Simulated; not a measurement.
# FH₃S₃Si: a spread of methods and bases

Aim: run FH₃S₃Si under a spread of inputs, and see what each costs and gives.

Method: the settings change from run to run; program: unnamed code, Gaussian basis.

## (1) The relaxed structure

An earlier PBE0-D4 in a triple-zeta def2 set relaxation fixed the geometry.

SMILES `F[Si](S)(S)S`, 8 atoms, charge 0, spin multiplicity 1.

Atoms are counted from 1 here; the program's logs count them from 0.

Bond lengths: F1–Si2 1.595 Å, Si2–S3 2.112 Å, Si2–S4 2.112 Å, Si2–S5 2.112 Å, S3–H6 1.346 Å, S4–H7 1.346 Å, S5–H8 1.346 Å. Angles: F1–Si2–S3 109.4°, F1–Si2–S4 109.5°, F1–Si2–S5 109.4°, S3–Si2–S4 109.5°, S3–Si2–S5 109.5°, S4–Si2–S5 109.5°, Si2–S3–H6 93.6°, Si2–S4–H7 93.6°, Si2–S5–H8 93.6°.

## (2) rPW86-PBE/def2-TZVPP

Set apart from the defaults: rVV10 dispersion, relativity set to scalar.

Contents of in.yaml:

```yaml
crystal:
  periodic: [false, false, false]
  atoms:
    - {symbol: F, position_ang: [-1.010693, 0.537273, 1.148004]}
    - {symbol: Si, position_ang: [-0.014095, 0.006004, 0.021897]}
    - {symbol: S, position_ang: [1.963443, 0.559943, 0.515952]}
    - {symbol: S, position_ang: [-0.539733, 0.854230, -1.839595]}
    - {symbol: S, position_ang: [-0.148661, -2.098503, -0.099466]}
    - {symbol: H, position_ang: [1.880256, 0.062762, 1.764177]}
    - {symbol: H, position_ang: [-0.547835, 2.111770, -1.358985]}
    - {symbol: H, position_ang: [-1.490483, -2.090679, -0.207685]}
basis:
  gaussian: {orbitals: def2-TZVPP}
hamiltonian: {xc: {name: rPW86-PBE}, dispersion: rvv10, pseudopotentials: {relativity: scalar}}
output: {forces: true}
```

The run is started by

```sh
$ dft run in.yaml --threads 4 --pin off --events-out ev --progress --plain --max-ram 10444MiB
```

Log, shortened:

```text
Functional definition: rPW86-PBE+rVV10
  name "rPW86-PBE+rVV10"
  cite "Murray, Lee & Langreth, J. Chem. Theory Comput. 5, 2754 (2009) doi:10.1021/ct900365q"
  cite "Perdew, Burke & Ernzerhof, Phys. Rev. Lett. 77, 3865 (1996) doi:10.1103/PhysRevLett.77.3865"
  cite "Vydrov & Van Voorhis, J. Chem. Phys. 133, 244103 (2010) doi:10.1063/1.3521275"
  cite "Sabatini, Gorni & de Gironcoli, Phys. Rev. B 87, 041108(R) (2013) doi:10.1103/PhysRevB.87.041108"
  parent "pbe"
[...]
1473 factors; their error is unknown
[...]
mean field -43286.48679202 eV, -1590.7490489724 hartree, gradient 1.8e-5 eV, S^2 0.000000; 0 other end points of the search recorded, 0 dependent functions left out
[...]
reference -43286.48690028 eV, -1590.7490529508 hartree; 37, 37 occupied and 204, 204 virtual orbitals, 1473 factors
Total energy: -43286.48690028 eV, -1590.7490529508 hartree
Relativity: scalar
Atom 0 at    -1.010693     0.537273     1.148004 Å, force    -0.532449     0.283939     0.601555 eV/Å
Atom 1 at    -0.014095     0.006004     0.021897 Å, force     0.289187    -0.155588    -0.325876 eV/Å
Atom 2 at     1.963443     0.559943     0.515952 Å, force     0.342831     0.137333    -0.062305 eV/Å
Atom 3 at    -0.539733     0.854230    -1.839595 Å, force    -0.075376     0.004077    -0.367768 eV/Å
Atom 4 at    -0.148661    -2.098503    -0.099466 Å, force     0.130258    -0.351177    -0.019620 eV/Å
Atom 5 at     1.880256     0.062762     1.764177 Å, force     0.008111    -0.051852     0.148953 eV/Å
Atom 6 at    -0.547835     2.111770    -1.358985 Å, force    -0.006966     0.150912     0.037507 eV/Å
Atom 7 at    -1.490483    -2.090679    -0.207685 Å, force    -0.155597    -0.017645    -0.012446 eV/Å
Dipole moment:    -0.058979     0.032058     0.066830 e Å
```

Wall time 7.5 s (4 threads of Arm Neoverse V2, shared host).

Largest force 0.852 eV/Å, dipole 0.45 D.

## (3) rPW86-PBE/pcseg-2

Set apart from the defaults: coordinates scaled by 1.25, the search for lower states set to light.

Contents of in.yaml:

```yaml
crystal:
  periodic: [false, false, false]
  atoms:
    - {symbol: F, position_ang: [-1.263366, 0.671592, 1.435005]}
    - {symbol: Si, position_ang: [-0.017618, 0.007505, 0.027372]}
    - {symbol: S, position_ang: [2.454304, 0.699928, 0.644940]}
    - {symbol: S, position_ang: [-0.674666, 1.067788, -2.299493]}
    - {symbol: S, position_ang: [-0.185826, -2.623129, -0.124333]}
    - {symbol: H, position_ang: [2.350320, 0.078452, 2.205221]}
    - {symbol: H, position_ang: [-0.684794, 2.639713, -1.698731]}
    - {symbol: H, position_ang: [-1.863104, -2.613349, -0.259607]}
basis:
  gaussian: {orbitals: pcseg-2}
hamiltonian: {xc: {name: rPW86-PBE}}
scf: {lower_state_search: light}
output: {forces: true}
```

Launched as before.

Log, shortened:

```text
Functional definition: rPW86-PBE
  name "rPW86-PBE"
  cite "Murray, Lee & Langreth, J. Chem. Theory Comput. 5, 2754 (2009) doi:10.1021/ct900365q"
  cite "Perdew, Burke & Ernzerhof, Phys. Rev. Lett. 77, 3865 (1996) doi:10.1103/PhysRevLett.77.3865"
  parent pbe
[...]
1319 factors; their error is unknown
[...]
mean field -43192.67574481 eV, -1587.3015565746 hartree, gradient 3.2e-5 eV, S^2 0.000000; 2 other end points of the search recorded, 0 dependent functions left out
[...]
reference -43192.67587830 eV, -1587.3015614802 hartree; 37, 37 occupied and 171, 171 virtual orbitals, 1319 factors
Total energy: -43192.67587830 eV, -1587.3015614802 hartree
Atom 0 at    -1.263366     0.671592     1.435005 Å, force     2.611142    -1.391838    -2.950406 eV/Å
Atom 1 at    -0.017618     0.007505     0.027372 Å, force    -1.049860     0.559749     1.185121 eV/Å
Atom 2 at     2.454304     0.699928     0.644940 Å, force    -2.470800    -1.922592     2.719766 eV/Å
Atom 3 at    -0.674666     1.067788    -2.299493 Å, force     0.562630     2.335634     3.381115 eV/Å
Atom 4 at    -0.185826    -2.623129    -0.124333 Å, force    -3.369942     2.411260    -0.132038 eV/Å
Atom 5 at     2.350320     0.078452     2.205221 Å, force     0.131205     1.305360    -3.320065 eV/Å
Atom 6 at    -0.684794     2.639713    -1.698731 Å, force     0.029491    -3.365972    -1.189766 eV/Å
Atom 7 at    -1.863104    -2.613349    -0.259607 Å, force     3.556135     0.068400     0.306273 eV/Å
Dipole moment:     0.104868    -0.055330    -0.118214 e Å
```

Run time: 5 s. Hardware: 4 threads of Arm Neoverse V2, shared host.

Largest force 4.179 eV/Å, dipole 0.80 D.

## (4) rPW86-PBE/def2-mTZVP

Options: a point charge of 1.00 e beside it.

Contents of in.yaml:

```yaml
crystal:
  periodic: [false, false, false]
  atoms:
    - {symbol: F, position_ang: [-1.010693, 0.537273, 1.148004]}
    - {symbol: Si, position_ang: [-0.014095, 0.006004, 0.021897]}
    - {symbol: S, position_ang: [1.963443, 0.559943, 0.515952]}
    - {symbol: S, position_ang: [-0.539733, 0.854230, -1.839595]}
    - {symbol: S, position_ang: [-0.148661, -2.098503, -0.099466]}
    - {symbol: H, position_ang: [1.880256, 0.062762, 1.764177]}
    - {symbol: H, position_ang: [-0.547835, 2.111770, -1.358985]}
    - {symbol: H, position_ang: [-1.490483, -2.090679, -0.207685]}
basis:
  gaussian: {orbitals: def2-mTZVP, point_charges: [{charge: 1.00, position_ang: [5.753, -0.027, 0.642]}]}
hamiltonian: {xc: {name: rPW86-PBE}}
output: {forces: true}
```

The command is unchanged.

Log, shortened:

```text
Functional definition: rPW86-PBE
  name "rPW86-PBE"
  cite "Murray, Lee & Langreth, J. Chem. Theory Comput. 5, 2754 (2009) doi:10.1021/ct900365q"
  cite "Perdew, Burke & Ernzerhof, Phys. Rev. Lett. 77, 3865 (1996) doi:10.1103/PhysRevLett.77.3865"
  parent pbe
[...]
1167 factors; their error is unknown
[...]
mean field -43196.75552746 eV, -1587.4514858216 hartree, gradient 3.2e-5 eV, S^2 0.000000; 0 other end points of the search recorded, 0 dependent functions left out
[...]
reference -43196.75563652 eV, -1587.4514898295 hartree; 37, 37 occupied and 79, 79 virtual orbitals, 1167 factors
Total energy: -43196.75563652 eV, -1587.4514898295 hartree
Atom 0 at    -1.010693     0.537273     1.148004 Å, force    -0.441460     0.432681     0.835221 eV/Å
Atom 1 at    -0.014095     0.006004     0.021897 Å, force    -0.470408    -0.484485    -0.964766 eV/Å
Atom 2 at     1.963443     0.559943     0.515952 Å, force     1.095453     0.339021     0.004329 eV/Å
Atom 3 at    -0.539733     0.854230    -1.839595 Å, force     0.022765    -0.190915    -0.487515 eV/Å
Atom 4 at    -0.148661    -2.098503    -0.099466 Å, force     0.523246    -0.478350     0.056466 eV/Å
Atom 5 at     1.880256     0.062762     1.764177 Å, force    -0.009212    -0.108454     0.539669 eV/Å
Atom 6 at    -0.547835     2.111770    -1.358985 Å, force    -0.073217     0.509516     0.102945 eV/Å
Atom 7 at    -1.490483    -2.090679    -0.207685 Å, force    -0.473587    -0.043836    -0.017963 eV/Å
Dipole moment:    -0.525484     0.009698     0.004454 e Å
```

Wall time 2.6 s (4 threads of Arm Neoverse V2, shared host).

Largest force 1.178 eV/Å, dipole 2.52 D.

## (5) wB97M-V/def2-mTZVP

in.yaml: that of step 4 with these lines changed.

```diff
@@ -12,4 +12,4 @@
 basis:
-  gaussian: {orbitals: def2-mTZVP, point_charges: [{charge: 1.00, position_ang: [5.753, -0.027, 0.642]}]}
-hamiltonian: {xc: {name: rPW86-PBE}}
+  gaussian: {orbitals: def2-mTZVP}
+hamiltonian: {xc: {name: wB97M-V}}
 output: {forces: true}
```

Same command.

Log, shortened:

```text
Functional definition: wB97M-V
  name "wB97M-V"
  cite "Mardirossian & Head-Gordon, J. Chem. Phys. 144, 214110 (2016) doi:10.1063/1.4952647"
  cite "Becke, J. Chem. Phys. 107, 8554 (1997) doi:10.1063/1.475007"
  cite "Vydrov & Van Voorhis, J. Chem. Phys. 133, 244103 (2010) doi:10.1063/1.3521275"
  # Of w^i u^j: cxij and so on, Table III.
[...]
  gx(w, u) = 1 - cx + cx01*u + cx10*w
  gss(w, u) = css00 + css04*u^4 + css10*w + css20*w^2 + css43*w^4*u^3
  gos(w, u) = cos00 + cos10*w + (cos20 + cos21*u)*w^2 + (cos60 + cos61*u)*w^6
[...]
      + integral(e_c_pw_mod_opposite_spin*gos(b97_w_opposite, b97_u_opposite)) + vv10(b, c)
1015 factors; integrals over basis functions are off by at most 1.1e-3 eV
311 factors; integrals over basis functions are off by at most 4.5e-6 eV
[...]
mean field -43152.44545860 eV, -1585.8231208255 hartree, gradient 7.6e-5 eV, S^2 0.000000; 0 other end points of the search recorded, 0 dependent functions left out
[...]
reference -43152.44550506 eV, -1585.8231225327 hartree; 37, 37 occupied and 79, 79 virtual orbitals, 1015 factors
Total energy: -43152.44550506 eV, -1585.8231225327 hartree
Atom 0 at    -1.010693     0.537273     1.148004 Å, force    -0.260218     0.138964     0.294069 eV/Å
Atom 1 at    -0.014095     0.006004     0.021897 Å, force     0.304849    -0.164512    -0.343749 eV/Å
Atom 2 at     1.963443     0.559943     0.515952 Å, force     0.082452     0.095471    -0.070483 eV/Å
Atom 3 at    -0.539733     0.854230    -1.839595 Å, force    -0.056145    -0.066767    -0.114512 eV/Å
Atom 4 at    -0.148661    -2.098503    -0.099466 Å, force     0.103399    -0.095162     0.038369 eV/Å
Atom 5 at     1.880256     0.062762     1.764177 Å, force     0.028551    -0.046314     0.179524 eV/Å
Atom 6 at    -0.547835     2.111770    -1.358985 Å, force    -0.021643     0.182443     0.024440 eV/Å
Atom 7 at    -1.490483    -2.090679    -0.207685 Å, force    -0.181246    -0.044122    -0.007658 eV/Å
Dipole moment:    -0.112226     0.060612     0.127062 e Å
```

Wall time 6.5 s (4 threads of Arm Neoverse V2, shared host).

Largest force 0.488 eV/Å, dipole 0.86 D.

## (6) wPBEh/cc-pVTZ

Options: charge +1, multiplicity 2, restricted open-shell orbitals, density fitting with def2-universal-jkfit, high accuracy.

in.yaml: that of step 5 with these lines changed.

```diff
@@ -12,4 +12,7 @@
 basis:
-  gaussian: {orbitals: def2-mTZVP}
-hamiltonian: {xc: {name: wB97M-V}}
+  gaussian: {orbitals: cc-pVTZ, fitting: {mean_field: def2-universal-jkfit}}
+total_charge: 1
+magnetization: {spin_polarized: false, initial_magnetization: 1}
+hamiltonian: {xc: {name: wPBEh}}
+accuracy: high
 output: {forces: true}
```

Same command.

Log, shortened:

```text
Functional definition: wPBEh
  name "wPBEh"
  cite "Heyd, Scuseria & Ernzerhof, J. Chem. Phys. 118, 8207 (2003) doi:10.1063/1.1564060"
  cite "Krukau, Vydrov, Izmaylov & Scuseria, J. Chem. Phys. 125, 224106 (2006) doi:10.1063/1.2404663"
  cite "Heyd & Scuseria, J. Chem. Phys. 120, 7274 (2004) doi:10.1063/1.1668634"
  cite "Ernzerhof & Perdew, J. Chem. Phys. 109, 3313 (1998) doi:10.1063/1.476928"
  cite "Perdew, Burke & Ernzerhof, Phys. Rev. Lett. 77, 3865 (1996) doi:10.1103/PhysRevLett.77.3865"
  parent pbe
[...]
643 factors; integrals over basis functions are off by at most 1.1e0 eV
643 factors; integrals over basis functions are off by at most 2.5e-10 eV
[...]
mean field -43131.88864193 eV, -1585.0676717469 hartree, gradient 1.6e-8 eV, S^2 0.750000; 14 other end points of the search recorded, 0 dependent functions left out
[...]
reference -43131.88864550 eV, -1585.0676718779 hartree; 37, 36 occupied and 171, 172 virtual orbitals, 643 factors
Total energy: -43131.88864550 eV, -1585.0676718779 hartree
Atom 0 at    -1.010693     0.537273     1.148004 Å, force     0.254340    -0.149051    -0.163561 eV/Å
Atom 1 at    -0.014095     0.006004     0.021897 Å, force    -0.742074     0.255884     0.724884 eV/Å
Atom 2 at     1.963443     0.559943     0.515952 Å, force     0.602489     0.070367    -0.278173 eV/Å
Atom 3 at    -0.539733     0.854230    -1.839595 Å, force    -0.200604     0.076457    -0.511850 eV/Å
Atom 4 at    -0.148661    -2.098503    -0.099466 Å, force     0.284932    -0.514172     0.173874 eV/Å
Atom 5 at     1.880256     0.062762     1.764177 Å, force    -0.062597     0.085601     0.265314 eV/Å
Atom 6 at    -0.547835     2.111770    -1.358985 Å, force     0.102023     0.201363     0.059211 eV/Å
Atom 7 at    -1.490483    -2.090679    -0.207685 Å, force    -0.238510    -0.026449    -0.269699 eV/Å
Dipole moment:     0.041360    -0.122172    -0.077129 e Å
```

Run time: 60 s. Hardware: 4 threads of Arm Neoverse V2, shared host; peak memory 1 GiB.

Largest force 1.068 eV/Å.

(Continued in part 2 of 2.)
